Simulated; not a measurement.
# W: biaxial against axial strain, part 2 of 3

The task, for W: strain the cell in the xy plane and along z independently.

DFT PBEsol, scalar-relativistic, plane waves, PAW. The steps go on from the part before.

## Step 12: p = -0.030, q = -0.015

Input file input.yaml:

```yaml
crystal:
  lattice:
    - [0.0, 1.9691, 1.99955]
    - [1.9691, 0.0, 1.99955]
    - [1.9691, 1.9691, 0.0]
  atoms:
    - { symbol: W, position: [0.0, 0.0, 0.0] }
basis:
  ecutwfc: 420
kpoints:
  mp_grid: { grid: [20, 20, 20] }
hamiltonian:
  xc: pbesol
scf:
  occupations: { method: gaussian, width: 0.15 }
output:
  forces: true
  stress: true
  eigenvalues: true
```

Started as:

```console
> dft run input.yaml --threads 1 --pin off --max-ram 2560MiB --backend cpu --events-out ev --progress --plain --runs-dir out
```

What it wrote, shortened:

```text
[...]
SCF converged after 6 iterations
Free energy (F): -10256.064991 eV
[...]
E sigma→0 (E₀):  -10256.058114 eV
Entropy (-TS):   -0.013754 eV (-13.754 meV/atom)
Fermi energy:    22.539370 eV
[...]
--- Forces (eV/Å), atoms counted from 1 ---
  atom   1  W      0.00000000    -0.00000000    -0.00000000
[...]
--- Stress (GPa, compression-positive) ---
        7.768045       0.000000      -0.000000
        0.000000       7.768045      -0.000000
       -0.000000      -0.000000      12.746562
  P = ⅓ Tr σ = 9.4276 GPa (94.276 kbar)
--- Band table (eV; the first three rows and the last of 641) ---
  k-point 0: bands = ["-50.9199", "-14.5079", "-14.4928", "-14.4928", "13.2479", "21.7494", "21.9647", "21.9647", "25.1064", "25.4374", "35.4226"]
[...]
```

Wall time 14 s (1 thread of Intel Xeon at 2.50GHz (Skylake/Cascade Lake), shared host); peak memory 0.41 GiB.

## Step 13: Point p = -0.030, q = 0.015

Changes to input.yaml since step 12:

```diff
@@ -2,4 +2,4 @@
   lattice:
-    - [0.0, 1.9691, 1.99955]
-    - [1.9691, 0.0, 1.99955]
+    - [0.0, 1.9691, 2.06045]
+    - [1.9691, 0.0, 2.06045]
     - [1.9691, 1.9691, 0.0]
```

Started as:

```console
> dft run input.yaml --threads 1 --pin off --max-ram 2560MiB --backend cpu --events-out ev --progress --plain --runs-dir out
```

What it wrote, shortened:

```text
[...]
SCF converged after 6 iterations
Free energy (F): -10256.095058 eV
[...]
E sigma→0 (E₀):  -10256.088428 eV
Entropy (-TS):   -0.013259 eV (-13.259 meV/atom)
Fermi energy:    21.834783 eV
[...]
--- Forces (eV/Å), atoms counted from 1 ---
  atom   1  W      0.00000000     0.00000000     0.00000000
[...]
--- Stress (GPa, compression-positive) ---
       -3.616428       0.000000       0.000000
        0.000000      -3.616428       0.000000
        0.000000       0.000000       7.095532
  P = ⅓ Tr σ = -0.0458 GPa (-0.458 kbar)
--- Band table (eV; the first three rows and the last of 641) ---
  k-point 0: bands = ["-51.7426", "-15.3943", "-15.3492", "-15.3492", "12.6431", "20.7662", "21.3965", "21.3965", "23.9101", "24.8711", "34.6566"]
[...]
```

Run time: 13 s. Hardware: 1 thread of Intel Xeon at 2.50GHz (Skylake/Cascade Lake), shared host; peak memory 0.41 GiB.

## Step 14: Point p = -0.015, q = -0.030

Changes to input.yaml since step 13:

```diff
@@ -2,5 +2,5 @@
   lattice:
-    - [0.0, 1.9691, 2.06045]
-    - [1.9691, 0.0, 2.06045]
-    - [1.9691, 1.9691, 0.0]
+    - [0.0, 1.99955, 1.9691]
+    - [1.99955, 0.0, 1.9691]
+    - [1.99955, 1.99955, 0.0]
   atoms:
```

Started as:

```console
> dft run input.yaml --threads 1 --pin off --max-ram 2560MiB --backend cpu --events-out ev --progress --plain --runs-dir out
```

What it wrote, shortened:

```text
[...]
SCF converged after 6 iterations
Free energy (F): -10256.075520 eV
[...]
E sigma→0 (E₀):  -10256.068545 eV
Entropy (-TS):   -0.013951 eV (-13.951 meV/atom)
Fermi energy:    22.148177 eV
[...]
--- Forces (eV/Å), atoms counted from 1 ---
  atom   1  W     -0.00000000     0.00000000    -0.00000000
[...]
--- Stress (GPa, compression-positive) ---
        6.277100       0.000000       0.000000
        0.000000       6.277100       0.000000
        0.000000       0.000000       0.726699
  P = ⅓ Tr σ = 4.4270 GPa (44.270 kbar)
--- Band table (eV; the first three rows and the last of 641) ---
  k-point 0: bands = ["-51.3389", "-14.9452", "-14.9452", "-14.9320", "12.9353", "21.4545", "21.4545", "21.6621", "24.6723", "24.9860", "35.0139"]
[...]
```

Wall time 13 s (1 thread of Intel Xeon at 2.50GHz (Skylake/Cascade Lake), shared host); peak memory 0.41 GiB.

## Step 15: p = -0.015, q = 0.000

Changes to input.yaml since step 14:

```diff
@@ -2,4 +2,4 @@
   lattice:
-    - [0.0, 1.99955, 1.9691]
-    - [1.99955, 0.0, 1.9691]
+    - [0.0, 1.99955, 2.03]
+    - [1.99955, 0.0, 2.03]
     - [1.99955, 1.99955, 0.0]
```

Started as:

```console
> dft run input.yaml --threads 1 --pin off --max-ram 2560MiB --backend cpu --events-out ev --progress --plain --runs-dir out
```

What it wrote, shortened:

```text
Warning: RAYON_NUM_THREADS=1 ignored (pool sized by the plan → 1); use --threads N
[...]
[... 3 set-up lines as earlier in the session ...]
[...]
Crystal: 1 atoms, lattice volume = 16.233 Å³
Basis set: ecut = 420 eV, 331 PW (Γ), exchange–correlation on 40×40×40 points (8 copies of the dense FFT grid, shifted against one another)
[...]
Fermi energy:    21.386831 eV
[...]
--- Forces (eV/Å), atoms counted from 1 ---
  atom   1  W     -0.00000000     0.00000000     0.00000000
[...]
--- Stress (GPa, compression-positive) ---
       -6.256946       0.000000       0.000000
        0.000000      -6.256946       0.000000
        0.000000       0.000000      -1.398953
  P = ⅓ Tr σ = -4.6376 GPa (-46.376 kbar)
--- Band table (eV; the first three rows and the last of 641) ---
  k-point 0: bands = ["-52.1577", "-15.8122", "-15.7983", "-15.7983", "12.3321", "20.6688", "20.8704", "20.8704", "23.8148", "24.1200", "34.2160"]
[...]
```

Wall time 8.5 s (1 thread of Intel Xeon at 2.50GHz (Skylake/Cascade Lake), shared host); peak memory 0.41 GiB.

## Step 16: At p = -0.015, q = 0.030

Changes to input.yaml since step 15:

```diff
@@ -2,4 +2,4 @@
   lattice:
-    - [0.0, 1.99955, 2.03]
-    - [1.99955, 0.0, 2.03]
+    - [0.0, 1.99955, 2.0909]
+    - [1.99955, 0.0, 2.0909]
     - [1.99955, 1.99955, 0.0]
```

Started as:

```console
> dft run input.yaml --threads 1 --pin off --max-ram 2560MiB --backend cpu --events-out ev --progress --plain --runs-dir out
```

What it wrote, shortened:

```text
Warning: RAYON_NUM_THREADS=1 ignored (pool sized by the plan → 1); use --threads N
[...]
[... 3 set-up lines as earlier in the session ...]
[...]
Crystal: 1 atoms, lattice volume = 16.720 Å³
Basis set: ecut = 420 eV, 331 PW (Γ), exchange–correlation on 40×40×40 points (8 copies of the dense FFT grid, shifted against one another)
[...]
Fermi energy:    20.719074 eV
[...]
--- Forces (eV/Å), atoms counted from 1 ---
  atom   1  W     -0.00000000     0.00000000     0.00000000
[...]
--- Stress (GPa, compression-positive) ---
      -15.834520       0.000000       0.000000
        0.000000     -15.834520       0.000000
        0.000000       0.000000      -5.833959
  P = ⅓ Tr σ = -12.5010 GPa (-125.010 kbar)
--- Band table (eV; the first three rows and the last of 641) ---
  k-point 0: bands = ["-52.9413", "-16.6507", "-16.6084", "-16.6084", "11.7686", "19.7380", "20.3277", "20.3277", "22.6896", "23.5766", "33.4852"]
[...]
```

Wall time 11 s (1 thread of Intel Xeon at 2.50GHz (Skylake/Cascade Lake), shared host); peak memory 0.42 GiB.

## Step 17: At p = 0.000, q = -0.015

Changes to input.yaml since step 16:

```diff
@@ -2,5 +2,5 @@
   lattice:
-    - [0.0, 1.99955, 2.0909]
-    - [1.99955, 0.0, 2.0909]
-    - [1.99955, 1.99955, 0.0]
+    - [0.0, 2.03, 1.99955]
+    - [2.03, 0.0, 1.99955]
+    - [2.03, 2.03, 0.0]
   atoms:
```

Started as:

```console
> dft run input.yaml --threads 1 --pin off --max-ram 2560MiB --backend cpu --events-out ev --progress --plain --runs-dir out
```

What it wrote, shortened:

```text
[...]
SCF converged after 6 iterations
Free energy (F): -10256.064393 eV
[...]
E sigma→0 (E₀):  -10256.056853 eV
Entropy (-TS):   -0.015079 eV (-15.079 meV/atom)
Fermi energy:    21.016933 eV
[...]
--- Forces (eV/Å), atoms counted from 1 ---
  atom   1  W      0.00000000    -0.00000000     0.00000000
[...]
--- Stress (GPa, compression-positive) ---
       -6.983084       0.000000      -0.000000
        0.000000      -6.983084      -0.000000
       -0.000000      -0.000000     -12.269377
  P = ⅓ Tr σ = -8.7452 GPa (-87.452 kbar)
--- Band table (eV; the first three rows and the last of 641) ---
  k-point 0: bands = ["-52.5576", "-16.2266", "-16.2266", "-16.2144", "12.0410", "20.3872", "20.3872", "20.5816", "23.4028", "23.6924", "33.8266"]
[...]
```

It took 8.6 s on 1 thread of Intel Xeon at 2.50GHz (Skylake/Cascade Lake), shared host; peak memory 0.41 GiB.

## Step 18: p = 0.000, q = 0.015

Changes to input.yaml since step 17:

```diff
@@ -2,4 +2,4 @@
   lattice:
-    - [0.0, 2.03, 1.99955]
-    - [2.03, 0.0, 1.99955]
+    - [0.0, 2.03, 2.06045]
+    - [2.03, 0.0, 2.06045]
     - [2.03, 2.03, 0.0]
```

Started as:

```console
> dft run input.yaml --threads 1 --pin off --max-ram 2560MiB --backend cpu --events-out ev --progress --plain --runs-dir out
```

What it wrote, shortened:

```text
[...]
SCF converged after 6 iterations
Free energy (F): -10256.024837 eV
[...]
E sigma→0 (E₀):  -10256.016966 eV
Entropy (-TS):   -0.015741 eV (-15.741 meV/atom)
Fermi energy:    20.297242 eV
[...]
--- Forces (eV/Å), atoms counted from 1 ---
  atom   1  W      0.00000000     0.00000000     0.00000000
[...]
--- Stress (GPa, compression-positive) ---
      -17.684400       0.000000       0.000000
        0.000000     -17.684400       0.000000
        0.000000      -0.000000     -13.118952
  P = ⅓ Tr σ = -16.1626 GPa (-161.626 kbar)
--- Band table (eV; the first three rows and the last of 641) ---
  k-point 0: bands = ["-53.3386", "-17.0480", "-17.0350", "-17.0350", "11.4789", "19.6409", "19.8296", "19.8296", "22.5894", "22.8713", "33.0658"]
[...]
```

It took 11 s on 1 thread of Intel Xeon at 2.50GHz (Skylake/Cascade Lake), shared host; peak memory 0.41 GiB.

## Step 19: At p = 0.015, q = -0.030

Changes to input.yaml since step 18:

```diff
@@ -2,5 +2,5 @@
   lattice:
-    - [0.0, 2.03, 2.06045]
-    - [2.03, 0.0, 2.06045]
-    - [2.03, 2.03, 0.0]
+    - [0.0, 2.06045, 1.9691]
+    - [2.06045, 0.0, 1.9691]
+    - [2.06045, 2.06045, 0.0]
   atoms:
```

Started as:

```console
> dft run input.yaml --threads 1 --pin off --max-ram 2560MiB --backend cpu --events-out ev --progress --plain --runs-dir out
```

What it wrote, shortened:

```text
[...]
SCF converged after 6 iterations
Free energy (F): -10256.069129 eV
[...]
E sigma→0 (E₀):  -10256.062609 eV
Entropy (-TS):   -0.013040 eV (-13.040 meV/atom)
Fermi energy:    20.721631 eV
[...]
--- Forces (eV/Å), atoms counted from 1 ---
  atom   1  W     -0.00000000     0.00000000    -0.00000000
[...]
--- Stress (GPa, compression-positive) ---
       -7.909145       0.000000       0.000000
        0.000000      -7.909145       0.000000
        0.000000       0.000000     -21.759045
  P = ⅓ Tr σ = -12.5258 GPa (-125.258 kbar)
--- Band table (eV; the first three rows and the last of 641) ---
  k-point 0: bands = ["-52.9432", "-16.6340", "-16.6340", "-16.6053", "11.7687", "19.9424", "19.9424", "20.5100", "22.7184", "23.5382", "33.4875"]
[...]
```

Wall time 9.5 s (1 thread of Intel Xeon at 2.50GHz (Skylake/Cascade Lake), shared host); peak memory 0.42 GiB.

## Step 20: At p = 0.015, q = 0.000

Changes to input.yaml since step 19:

```diff
@@ -2,4 +2,4 @@
   lattice:
-    - [0.0, 2.06045, 1.9691]
-    - [2.06045, 0.0, 1.9691]
+    - [0.0, 2.06045, 2.03]
+    - [2.06045, 0.0, 2.03]
     - [2.06045, 2.06045, 0.0]
```

Started as:

```console
> dft run input.yaml --threads 1 --pin off --max-ram 2560MiB --backend cpu --events-out ev --progress --plain --runs-dir out
```

What it wrote, shortened:

```text
Warning: RAYON_NUM_THREADS=1 ignored (pool sized by the plan → 1); use --threads N
[...]
[... 3 set-up lines as earlier in the session ...]
[...]
Crystal: 1 atoms, lattice volume = 17.237 Å³
Basis set: ecut = 420 eV, 331 PW (Γ), exchange–correlation on 40×40×40 points (8 copies of the dense FFT grid, shifted against one another)
[...]
Fermi energy:    19.947214 eV
[...]
--- Forces (eV/Å), atoms counted from 1 ---
  atom   1  W     -0.00000000     0.00000000     0.00000000
[...]
--- Stress (GPa, compression-positive) ---
      -17.874817       0.000000       0.000000
        0.000000     -17.874817      -0.000000
        0.000000       0.000000     -22.767766
  P = ⅓ Tr σ = -19.5058 GPa (-195.058 kbar)
--- Band table (eV; the first three rows and the last of 641) ---
  k-point 0: bands = ["-53.7199", "-17.4406", "-17.4406", "-17.4292", "11.2074", "19.3719", "19.3719", "19.5539", "22.1984", "22.4660", "32.6944"]
[...]
```

Wall time 15 s (1 thread of Intel Xeon at 2.50GHz (Skylake/Cascade Lake), shared host); peak memory 0.42 GiB.

## Step 21: At p = 0.015, q = 0.030

Changes to input.yaml since step 20:

```diff
@@ -2,4 +2,4 @@
   lattice:
-    - [0.0, 2.06045, 2.03]
-    - [2.06045, 0.0, 2.03]
+    - [0.0, 2.06045, 2.0909]
+    - [2.06045, 0.0, 2.0909]
     - [2.06045, 2.06045, 0.0]
```

Started as:

```console
> dft run input.yaml --threads 1 --pin off --max-ram 2560MiB --backend cpu --events-out ev --progress --plain --runs-dir out
```

What it wrote, shortened:

```text
[...]
SCF converged after 6 iterations
Free energy (F): -10255.923459 eV
[...]
E sigma→0 (E₀):  -10255.915260 eV
Entropy (-TS):   -0.016397 eV (-16.397 meV/atom)
Fermi energy:    19.267001 eV
[...]
--- Forces (eV/Å), atoms counted from 1 ---
  atom   1  W      0.00000000     0.00000000    -0.00000000
[...]
--- Stress (GPa, compression-positive) ---
      -26.897175       0.000000       0.000000
        0.000000     -26.897175       0.000000
        0.000000       0.000000     -22.756859
  P = ⅓ Tr σ = -25.5171 GPa (-255.171 kbar)
--- Band table (eV; the first three rows and the last of 641) ---
  k-point 0: bands = ["-54.4634", "-18.2182", "-18.2058", "-18.2058", "10.6826", "18.6632", "18.8397", "18.8397", "21.4272", "21.6878", "31.9685"]
[...]
```

Wall time 12 s (1 thread of Intel Xeon at 2.50GHz (Skylake/Cascade Lake), shared host); peak memory 0.42 GiB.

## Step 22: Point p = 0.030, q = -0.015

Changes to input.yaml since step 21:

```diff
@@ -2,5 +2,5 @@
   lattice:
-    - [0.0, 2.06045, 2.0909]
-    - [2.06045, 0.0, 2.0909]
-    - [2.06045, 2.06045, 0.0]
+    - [0.0, 2.0909, 1.99955]
+    - [2.0909, 0.0, 1.99955]
+    - [2.0909, 2.0909, 0.0]
   atoms:
```

Started as:

```console
> dft run input.yaml --threads 1 --pin off --max-ram 2560MiB --backend cpu --events-out ev --progress --plain --runs-dir out
```

What it wrote, shortened:

```text
[...]
SCF converged after 6 iterations
Free energy (F): -10255.983571 eV
[...]
E sigma→0 (E₀):  -10255.976851 eV
Entropy (-TS):   -0.013441 eV (-13.441 meV/atom)
Fermi energy:    19.667161 eV
[...]
--- Forces (eV/Å), atoms counted from 1 ---
  atom   1  W     -0.00000000     0.00000000     0.00000000
[...]
--- Stress (GPa, compression-positive) ---
      -18.479368       0.000000       0.000000
        0.000000     -18.479368       0.000000
        0.000000       0.000000     -31.074508
  P = ⅓ Tr σ = -22.6777 GPa (-226.777 kbar)
--- Band table (eV; the first three rows and the last of 641) ---
  k-point 0: bands = ["-54.0845", "-17.8240", "-17.8240", "-17.7971", "10.9531", "18.9511", "18.9511", "19.4829", "21.5576", "22.3162", "32.3703"]
[...]
```

Wall time 13 s (1 thread of Intel Xeon at 2.50GHz (Skylake/Cascade Lake), shared host); peak memory 0.42 GiB.

[end of part 2 of 3]
